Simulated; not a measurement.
# CH₂O with SiH₃Cl: superposition error and deformation, part 2 of 3

Gaussian basis. Earlier steps stand in the parts before.

## 13. CCSD(T)/def2-TZVPPD

The inputs:

a/in.yaml

```yaml
crystal:
  periodic: [false, false, false]
  atoms:
    - {symbol: C, position_ang: [-0.178595, 0.470688, -2.089186]}
    - {symbol: O, position_ang: [0.492309, 0.859631, -1.176485]}
    - {symbol: H, position_ang: [-0.072054, 0.892805, -3.107546]}
    - {symbol: H, position_ang: [-0.933278, -0.327033, -1.957747]}
basis:
  gaussian: {orbitals: "def2-TZVPPD.json"}
correlation: {method: ccsd_t}
```

b/in.yaml

```yaml
crystal:
  periodic: [false, false, false]
  atoms:
    - {symbol: Si, position_ang: [0.236517, -0.295559, 1.713143]}
    - {symbol: Cl, position_ang: [-1.192797, -1.423023, 0.739034]}
    - {symbol: H, position_ang: [1.559203, -0.562537, 1.111976]}
    - {symbol: H, position_ang: [0.226151, -0.746756, 3.126652]}
    - {symbol: H, position_ang: [-0.137556, 1.131685, 1.640358]}
basis:
  gaussian: {orbitals: "def2-TZVPPD.json"}
correlation: {method: ccsd_t}
```

The same command starts each run, in its folder.

On the command line:

```bash
$ dft run in.yaml --threads 4 --pin off --events-out ev --progress --plain --max-ram 9574MiB
```

a printed, shortened:

```text
Functional definition: HF
  name "HF"
  cite "Fock, Z. Phys. 61, 126 (1930) doi:10.1007/BF01340294"
  parent pbe
[...]
655 factors; integrals over basis functions are off by at most 6.7e-4 eV
[...]
mean field -3099.87283542 eV, -113.9182255324 hartree, gradient 1.3e-6 eV, S^2 0.000000; 0 other end points of the search recorded, 0 dependent functions left out
2 core orbitals not correlated: weight in the atoms' cores, before any rotation towards them, 1.000 or more for the frozen orbitals, at most 0.000 for the correlated occupied ones
reference -3099.87283542 eV, -113.9182255324 hartree; 6, 6 occupied and 103, 103 virtual orbitals, 655 factors
second order -10.74583859 eV of doubles, -0.00000000 eV of singles
cycle   1  -10.64564348 eV  change    1.0e-1 eV  update   8.2e-2
[...]
cycle  10  -11.02718729 eV  change    3.3e-6 eV  update   4.8e-6
perturbative correction -0.45072386 eV, -0.0165637965 hartree
Total energy: -3111.35074657 eV, -114.3400309872 hartree
```

Log of b, shortened:

```text
[... 4 set-up lines as earlier in the session ...]
[...]
841 factors; integrals over basis functions are off by at most 7.2e-4 eV
[...]
mean field -20415.30546801 eV, -750.2486379585 hartree, gradient 1.4e-6 eV, S^2 0.000000; 0 other end points of the search recorded, 0 dependent functions left out
10 core orbitals not correlated: weight in the atoms' cores, before any rotation towards them, 1.000 or more for the frozen orbitals, at most 0.000 for the correlated occupied ones
reference -20415.30546801 eV, -750.2486379585 hartree; 7, 7 occupied and 133, 133 virtual orbitals, 841 factors
second order -8.77009793 eV of doubles, -0.00000000 eV of singles
cycle   1  -9.50780177 eV  change   -7.4e-1 eV  update   6.2e-2
[...]
cycle   8  -9.80159752 eV  change   -1.2e-5 eV  update   1.3e-5
perturbative correction -0.35650888 eV, -0.0131014598 hartree
Total energy: -20425.46357441 eV, -750.6219414832 hartree
```

Wall times: 0.7 s (a), 1.7 s (b) on 4 threads of AMD EPYC 9R45, shared host; peak memory 0.88 GiB.

## 14. Relaxing CH₂O alone

Input file relax-a/in.yaml:

```yaml
crystal:
  periodic: [false, false, false]
  atoms:
    - {symbol: C, position_ang: [-0.178595, 0.470688, -2.089186]}
    - {symbol: O, position_ang: [0.492309, 0.859631, -1.176485]}
    - {symbol: H, position_ang: [-0.072054, 0.892805, -3.107546]}
    - {symbol: H, position_ang: [-0.933278, -0.327033, -1.957747]}
basis:
  gaussian: {orbitals: def2-TZVP}
hamiltonian: {xc: pbe0, dispersion: d4}
relax: {f_tol: 0.005, max_steps: 200}
```

On the command line:

```bash
$ dft run in.yaml --threads 4 --pin off --events-out ev --progress --plain --max-ram 9574MiB
```

Output, shortened:

```text
[... 5 set-up lines as earlier in the session ...]
[...]
419 factors; their error is unknown
[...]
mean field -3113.49039058 eV, -114.4186614541 hartree, gradient 2.3e-5 eV, S^2 0.000000; 0 other end points of the search recorded, 0 dependent functions left out
[...]
Total energy: -3113.51073670 eV, -114.4194091603 hartree
Atom 0 at    -0.175633     0.472483    -2.086485 Å, force    -0.000986    -0.002511     0.002362 eV/Å
Atom 1 at     0.493179     0.860033    -1.174664 Å, force    -0.000038     0.000329    -0.000346 eV/Å
Atom 2 at    -0.075093     0.890183    -3.108545 Å, force    -0.000153     0.000482    -0.001197 eV/Å
Atom 3 at    -0.934071    -0.326608    -1.961270 Å, force     0.001178     0.001699    -0.000819 eV/Å
Dipole moment:    -0.269245    -0.156014    -0.367116 e Å
```

Run time: 0.55 s. Hardware: 4 threads of AMD EPYC 9R45, shared host.

The steps of the relaxation: (the energy doesn't fall at every step)

| step | energy from step 1 (eV) | largest force component (eV/Å) |
| --- | --- | --- |
| 1 | 0.0000 | 0.1922 |
| 2 | 0.0045 | 0.3460 |
| 3 | -0.0007 | 0.0025 |

Close pairs (by a distance rule), those that changed most:

| bond | before (Å) | after (Å) | change (Å) |
| --- | --- | --- | --- |
| C1–H4 | 1.106 | 1.109 | +0.003 |
| C1–O2 | 1.198 | 1.195 | -0.002 |
| C1–H3 | 1.108 | 1.109 | +0.001 |

## 15. Relaxing SiH₃Cl alone

Input file relax-b/in.yaml:

```yaml
crystal:
  periodic: [false, false, false]
  atoms:
    - {symbol: Si, position_ang: [0.236517, -0.295559, 1.713143]}
    - {symbol: Cl, position_ang: [-1.192797, -1.423023, 0.739034]}
    - {symbol: H, position_ang: [1.559203, -0.562537, 1.111976]}
    - {symbol: H, position_ang: [0.226151, -0.746756, 3.126652]}
    - {symbol: H, position_ang: [-0.137556, 1.131685, 1.640358]}
basis:
  gaussian: {orbitals: def2-TZVP}
hamiltonian: {xc: pbe0, dispersion: d4}
relax: {f_tol: 0.005, max_steps: 200}
```

On the command line:

```bash
$ dft run in.yaml --threads 4 --pin off --events-out ev --progress --plain --max-ram 9574MiB
```

Output, shortened:

```text
[... 5 set-up lines as earlier in the session ...]
[...]
668 factors; their error is unknown
[...]
mean field -20443.32670209 eV, -751.2783993173 hartree, gradient 1.9e-5 eV, S^2 0.000000; 0 other end points of the search recorded, 0 dependent functions left out
[...]
Atom 1 at    -1.185623    -1.411132     0.723755 Å, force    -0.000551    -0.000456    -0.000303 eV/Å
Atom 2 at     1.546640    -0.555917     1.104513 Å, force    -0.001408     0.000472     0.000669 eV/Å
Atom 3 at     0.237866    -0.741015     3.145882 Å, force    -0.000069     0.000434    -0.001621 eV/Å
Atom 4 at    -0.133981     1.122277     1.627923 Å, force     0.000585    -0.001520     0.000045 eV/Å
Dipole moment:     0.180277     0.140514     0.128325 e Å
```

Wall time 1.2 s (4 threads of AMD EPYC 9R45, shared host).

Step by step:

| step | energy from step 1 (eV) | largest force component (eV/Å) |
| --- | --- | --- |
| 1 | 0.0000 | 0.3163 |
| 2 | -0.0063 | 0.0738 |
| 3 | -0.0075 | 0.0067 |
| 4 | -0.0075 | 0.0016 |

Close pairs (by a distance rule), those that changed most:

| bond | before (Å) | after (Å) | change (Å) |
| --- | --- | --- | --- |
| Si1–Cl2 | 2.065 | 2.053 | -0.011 |
| Si1–H3 | 1.477 | 1.481 | +0.004 |
| Si1–H5 | 1.477 | 1.481 | +0.004 |
| Si1–H4 | 1.484 | 1.481 | -0.003 |

## 16. PBE-D4/def2-TZVPPD

Input file free-a/in.yaml:

```yaml
crystal:
  periodic: [false, false, false]
  atoms:
    - {symbol: C, position_ang: [-0.175633, 0.472483, -2.086485]}
    - {symbol: O, position_ang: [0.493179, 0.860033, -1.174664]}
    - {symbol: H, position_ang: [-0.075093, 0.890183, -3.108545]}
    - {symbol: H, position_ang: [-0.934071, -0.326608, -1.961270]}
basis:
  gaussian: {orbitals: "def2-TZVPPD.json"}
hamiltonian: {xc: pbe, dispersion: d4}
```

Input file free-b/in.yaml:

```yaml
crystal:
  periodic: [false, false, false]
  atoms:
    - {symbol: Si, position_ang: [0.226616, -0.310403, 1.729091]}
    - {symbol: Cl, position_ang: [-1.185623, -1.411132, 0.723755]}
    - {symbol: H, position_ang: [1.546640, -0.555917, 1.104513]}
    - {symbol: H, position_ang: [0.237866, -0.741015, 3.145882]}
    - {symbol: H, position_ang: [-0.133981, 1.122277, 1.627923]}
basis:
  gaussian: {orbitals: "def2-TZVPPD.json"}
hamiltonian: {xc: pbe, dispersion: d4}
```

One command serves all of them, each in its own folder.

On the command line:

```bash
$ dft run in.yaml --threads 4 --pin off --events-out ev --progress --plain --max-ram 9574MiB
```

Log of free-a, shortened:

```text
[... 4 set-up lines as earlier in the session ...]
[...]
476 factors; their error is unknown
[...]
mean field -3113.54734357 eV, -114.4207544379 hartree, gradient 8.1e-6 eV, S^2 0.000000; 0 other end points of the search recorded, 0 dependent functions left out
reference -3113.54738303 eV, -114.4207558883 hartree; 8, 8 occupied and 103, 103 virtual orbitals, 476 factors
Total energy: -3113.57167254 eV, -114.4216485113 hartree
```

Log of free-b, shortened:

```text
[... 4 set-up lines as earlier in the session ...]
[...]
806 factors; their error is unknown
[...]
mean field -20441.45346064 eV, -751.2095589639 hartree, gradient 4.0e-5 eV, S^2 0.000000; 0 other end points of the search recorded, 0 dependent functions left out
reference -20441.45351075 eV, -751.2095608054 hartree; 17, 17 occupied and 133, 133 virtual orbitals, 806 factors
Total energy: -20441.52846945 eV, -751.2123154868 hartree
```

Wall times: 0.2 s (free-a), 0.35 s (free-b) on 4 threads of AMD EPYC 9R45, shared host.

## 17. r2SCAN-D4/def2-TZVPPD

Each input of step 16 (free-a, free-b) changes in the same lines:

```diff
-hamiltonian: {xc: pbe, dispersion: d4}
+hamiltonian: {xc: r2scan, dispersion: d4}
```

Each run has its own folder and the same command.

On the command line:

```bash
$ dft run in.yaml --threads 4 --pin off --events-out ev --progress --plain --max-ram 9574MiB
```

free-a printed, shortened:

```text
[... 5 set-up lines as earlier in the session ...]
[...]
476 factors; their error is unknown
[...]
mean field -3115.35145041 eV, -114.4870541416 hartree, gradient 3.8e-5 eV, S^2 0.000000; 0 other end points of the search recorded, 0 dependent functions left out
reference -3115.35146323 eV, -114.4870546125 hartree; 8, 8 occupied and 103, 103 virtual orbitals, 476 factors
Total energy: -3115.35706169 eV, -114.4872603524 hartree
```

free-b printed, shortened:

```text
[... 5 set-up lines as earlier in the session ...]
[...]
806 factors; their error is unknown
[...]
mean field -20449.29712858 eV, -751.4978084440 hartree, gradient 7.7e-5 eV, S^2 0.000000; 0 other end points of the search recorded, 0 dependent functions left out
reference -20449.29714594 eV, -751.4978090819 hartree; 17, 17 occupied and 133, 133 virtual orbitals, 806 factors
Total energy: -20449.31343111 eV, -751.4984075508 hartree
```

They took 0.3 s (free-a), 0.65 s (free-b) on 4 threads of AMD EPYC 9R45, shared host.

## 18. PBE0-D4/def2-TZVPPD

Each input of step 17 (free-a, free-b) changes in the same lines:

```diff
-hamiltonian: {xc: r2scan, dispersion: d4}
+hamiltonian: {xc: pbe0, dispersion: d4}
+output: {orbitals: {seedname: orbitals}}
```

Each run has its own folder and the same command.

On the command line:

```bash
$ dft run in.yaml --threads 4 --pin off --events-out ev --progress --plain --max-ram 9574MiB
```

Output in free-a, shortened:

```text
[... 5 set-up lines as earlier in the session ...]
[...]
476 factors; their error is unknown
[...]
mean field -3113.53050521 eV, -114.4201356398 hartree, gradient 2.7e-5 eV, S^2 0.000000; 0 other end points of the search recorded, 0 dependent functions left out
reference -3113.53053484 eV, -114.4201367287 hartree; 8, 8 occupied and 103, 103 virtual orbitals, 476 factors
Total energy: -3113.55015688 eV, -114.4208578254 hartree
```

free-b printed, shortened:

```text
[... 5 set-up lines as earlier in the session ...]
[...]
833 factors; their error is unknown
[...]
mean field -20443.36923531 eV, -751.2799623841 hartree, gradient 4.3e-5 eV, S^2 0.000000; 0 other end points of the search recorded, 0 dependent functions left out
reference -20443.36927334 eV, -751.2799637817 hartree; 17, 17 occupied and 133, 133 virtual orbitals, 833 factors
Total energy: -20443.43159088 eV, -751.2822539092 hartree
```

Times: 0.2 s (free-a), 0.4 s (free-b) on 4 threads of AMD EPYC 9R45, shared host.

## 19. B3LYP-D4/def2-TZVPPD

The same edit goes into each in.yaml of step 18 (free-a, free-b):

```diff
-hamiltonian: {xc: pbe0, dispersion: d4}
-output: {orbitals: {seedname: orbitals}}
+hamiltonian: {xc: {name: B3LYP}, dispersion: d4}
```

Each run has its own folder and the same command.

On the command line:

```bash
$ dft run in.yaml --threads 4 --pin off --events-out ev --progress --plain --max-ram 9574MiB
```

Log of free-a, shortened:

```text
[... 6 set-up lines as earlier in the session ...]
[...]
476 factors; their error is unknown
[...]
mean field -3117.22512473 eV, -114.5559104027 hartree, gradient 5.0e-5 eV, S^2 0.000000; 0 other end points of the search recorded, 0 dependent functions left out
reference -3117.22533564 eV, -114.5559181534 hartree; 8, 8 occupied and 103, 103 virtual orbitals, 476 factors
Total energy: -3117.26442400 eV, -114.5573546243 hartree
```

free-b printed, shortened:

```text
[... 6 set-up lines as earlier in the session ...]
[...]
826 factors; their error is unknown
[...]
mean field -20452.05183410 eV, -751.5990420045 hartree, gradient 6.9e-5 eV, S^2 0.000000; 0 other end points of the search recorded, 0 dependent functions left out
reference -20452.05208476 eV, -751.5990512163 hartree; 17, 17 occupied and 133, 133 virtual orbitals, 826 factors
Total energy: -20452.17517308 eV, -751.6035746284 hartree
```

Wall times: 0.2 s (free-a), 0.45 s (free-b) on 4 threads of AMD EPYC 9R45, shared host.

## 20. wB97X-V/def2-TZVPPD

The same edit goes into each in.yaml of step 19 (free-a, free-b):

```diff
-hamiltonian: {xc: {name: B3LYP}, dispersion: d4}
+hamiltonian: {xc: {name: wB97X-V}}
```

Each run has its own folder and the same command.

On the command line:

```bash
$ dft run in.yaml --threads 4 --pin off --events-out ev --progress --plain --max-ram 9574MiB
```

Output in free-a, shortened:

```text
[... 5 set-up lines as earlier in the session ...]
[...]
      + integral(e_c_pw_opposite_spin*poly(b97_u_opposite, cos0, cos1)) + vv10(b, c)
476 factors; their error is unknown
151 factors; integrals over basis functions are off by at most 2.6e-5 eV
[...]
mean field -3116.02410615 eV, -114.5117737841 hartree, gradient 3.6e-5 eV, S^2 0.000000; 0 other end points of the search recorded, 0 dependent functions left out
reference -3116.02410431 eV, -114.5117737163 hartree; 8, 8 occupied and 103, 103 virtual orbitals, 476 factors
Total energy: -3116.02410431 eV, -114.5117737163 hartree
```

Log of free-b, shortened:

```text
[... 5 set-up lines as earlier in the session ...]
[...]
      + integral(e_c_pw_opposite_spin*poly(b97_u_opposite, cos0, cos1)) + vv10(b, c)
819 factors; their error is unknown
203 factors; integrals over basis functions are off by at most 3.8e-5 eV
[...]
mean field -20447.83032324 eV, -751.4439043420 hartree, gradient 3.1e-5 eV, S^2 0.000000; 0 other end points of the search recorded, 0 dependent functions left out
reference -20447.83032080 eV, -751.4439042521 hartree; 17, 17 occupied and 133, 133 virtual orbitals, 819 factors
Total energy: -20447.83032080 eV, -751.4439042521 hartree
```

They took 0.45 s (free-a), 0.95 s (free-b) on 4 threads of AMD EPYC 9R45, shared host.

## 21. wB97M-V/def2-TZVPPD

The same edit goes into each in.yaml of step 20 (free-a, free-b):

```diff
-hamiltonian: {xc: {name: wB97X-V}}
+hamiltonian: {xc: {name: wB97M-V}}
```

The same command starts each run, in its folder.

On the command line:

```bash
$ dft run in.yaml --threads 4 --pin off --events-out ev --progress --plain --max-ram 9574MiB
```

Output in free-a, shortened:

```text
[... 5 set-up lines as earlier in the session ...]
  # Of w^i u^j: cxij and so on, Table III.
[...]
  gx(w, u) = 1 - cx + cx01*u + cx10*w
[...]
      + integral(e_c_pw_mod_opposite_spin*gos(b97_w_opposite, b97_u_opposite)) + vv10(b, c)
476 factors; their error is unknown
151 factors; integrals over basis functions are off by at most 2.6e-5 eV
[...]
mean field -3115.96558216 eV, -114.5096230670 hartree, gradient 4.0e-5 eV, S^2 0.000000; 0 other end points of the search recorded, 0 dependent functions left out
reference -3115.96562897 eV, -114.5096247871 hartree; 8, 8 occupied and 103, 103 virtual orbitals, 476 factors
Total energy: -3115.96562897 eV, -114.5096247871 hartree
```

Output in free-b, shortened:

```text
[... 5 set-up lines as earlier in the session ...]
  # Of w^i u^j: cxij and so on, Table III.
[...]
  gx(w, u) = 1 - cx + cx01*u + cx10*w
[...]
      + integral(e_c_pw_mod_opposite_spin*gos(b97_w_opposite, b97_u_opposite)) + vv10(b, c)
814 factors; their error is unknown
203 factors; integrals over basis functions are off by at most 3.8e-5 eV
[...]
mean field -20449.44894632 eV, -751.5033876431 hartree, gradient 7.0e-6 eV, S^2 0.000000; 0 other end points of the search recorded, 0 dependent functions left out
reference -20449.44900906 eV, -751.5033899485 hartree; 17, 17 occupied and 133, 133 virtual orbitals, 814 factors
Total energy: -20449.44900906 eV, -751.5033899485 hartree
```

They took 0.45 s (free-a), 1.1 s (free-b) on 4 threads of AMD EPYC 9R45, shared host.

## 22. B2PLYP/def2-TZVPPD

Each input of step 21 (free-a, free-b) changes in the same lines:

```diff
-hamiltonian: {xc: {name: wB97M-V}}
+hamiltonian: {xc: {name: B2PLYP}}
```

One command serves all of them, each in its own folder.

On the command line:

```bash
$ dft run in.yaml --threads 4 --pin off --events-out ev --progress --plain --max-ram 9574MiB
```

Log of free-a, shortened:

```text
[... 5 set-up lines as earlier in the session ...]
[...]
655 factors; integrals over basis functions are off by at most 6.7e-4 eV
[...]
mean field -3111.34903306 eV, -114.3399680170 hartree, gradient 2.4e-6 eV, S^2 0.000000; 0 other end points of the search recorded, 0 dependent functions left out
2 core orbitals not correlated: weight in the atoms' cores, before any rotation towards them, 1.000 or more for the frozen orbitals, at most 0.000 for the correlated occupied ones
reference -3111.34916159 eV, -114.3399727401 hartree; 6, 6 occupied and 103, 103 virtual orbitals, 655 factors
second order -13.08753671 eV of doubles, -0.00000000 eV of singles
Total energy: -3114.88279650 eV, -114.4698314279 hartree
```

free-b printed, shortened:

```text
[... 5 set-up lines as earlier in the session ...]
[...]
841 factors; integrals over basis functions are off by at most 1.0e-3 eV
[...]
mean field -20441.16015016 eV, -751.1987800026 hartree, gradient 2.3e-6 eV, S^2 0.000000; 0 other end points of the search recorded, 0 dependent functions left out
10 core orbitals not correlated: weight in the atoms' cores, before any rotation towards them, 1.000 or more for the frozen orbitals, at most 0.000 for the correlated occupied ones
reference -20441.16030956 eV, -751.1987858601 hartree; 7, 7 occupied and 133, 133 virtual orbitals, 841 factors
second order -10.69491008 eV of doubles, -0.00000000 eV of singles
Total energy: -20444.04793528 eV, -751.3049041480 hartree
```

Times: 0.3 s (free-a), 0.7 s (free-b) on 4 threads of AMD EPYC 9R45, shared host.

## 23. BLYP-D4/def2-TZVPPD

The same edit goes into each in.yaml of step 22 (free-a, free-b):

```diff
-hamiltonian: {xc: {name: B2PLYP}}
+hamiltonian: {xc: {name: BLYP}, dispersion: d4}
```

Each run has its own folder and the same command.

On the command line:

```bash
$ dft run in.yaml --threads 4 --pin off --events-out ev --progress --plain --max-ram 9574MiB
```

free-a printed, shortened:

```text
[... 4 set-up lines as earlier in the session ...]
[...]
476 factors; their error is unknown
[...]
mean field -3116.51115084 eV, -114.5296723464 hartree, gradient 1.5e-5 eV, S^2 0.000000; 0 other end points of the search recorded, 0 dependent functions left out
reference -3116.51142718 eV, -114.5296825015 hartree; 8, 8 occupied and 103, 103 virtual orbitals, 476 factors
Total energy: -3116.56934639 eV, -114.5318109933 hartree
```

Output in free-b, shortened:

```text
[... 4 set-up lines as earlier in the session ...]
[...]
806 factors; their error is unknown
[...]
mean field -20450.58311114 eV, -751.5450674311 hartree, gradient 6.1e-5 eV, S^2 0.000000; 0 other end points of the search recorded, 0 dependent functions left out
reference -20450.58343993 eV, -751.5450795141 hartree; 17, 17 occupied and 133, 133 virtual orbitals, 806 factors
Total energy: -20450.75136931 eV, -751.5512508050 hartree
```

Wall times: 0.2 s (free-a), 0.35 s (free-b) on 4 threads of AMD EPYC 9R45, shared host.

## 24. revPBE-D4/def2-TZVPPD

The same edit goes into each in.yaml of step 23 (free-a, free-b):

```diff
-hamiltonian: {xc: {name: BLYP}, dispersion: d4}
+hamiltonian: {xc: {name: revPBE}, dispersion: d4}
```

The same command starts each run, in its folder.

On the command line:

```bash
$ dft run in.yaml --threads 4 --pin off --events-out ev --progress --plain --max-ram 9574MiB
```

free-a printed, shortened:

```text
[... 4 set-up lines as earlier in the session ...]
[...]
476 factors; their error is unknown
[...]
mean field -3116.27559364 eV, -114.5210157789 hartree, gradient 9.3e-6 eV, S^2 0.000000; 0 other end points of the search recorded, 0 dependent functions left out
reference -3116.27564235 eV, -114.5210175689 hartree; 8, 8 occupied and 103, 103 virtual orbitals, 476 factors
Total energy: -3116.37909370 eV, -114.5248193358 hartree
```

free-b printed, shortened:

```text
[... 4 set-up lines as earlier in the session ...]
[...]
806 factors; their error is unknown
[...]
mean field -20446.93704078 eV, -751.4110768170 hartree, gradient 2.9e-5 eV, S^2 0.000000; 0 other end points of the search recorded, 0 dependent functions left out
reference -20446.93710322 eV, -751.4110791114 hartree; 17, 17 occupied and 133, 133 virtual orbitals, 806 factors
Total energy: -20447.16237670 eV, -751.4193577591 hartree
```

They took 0.2 s (free-a), 0.35 s (free-b) on 4 threads of AMD EPYC 9R45, shared host.

(Part 2 of 3 ends here.)
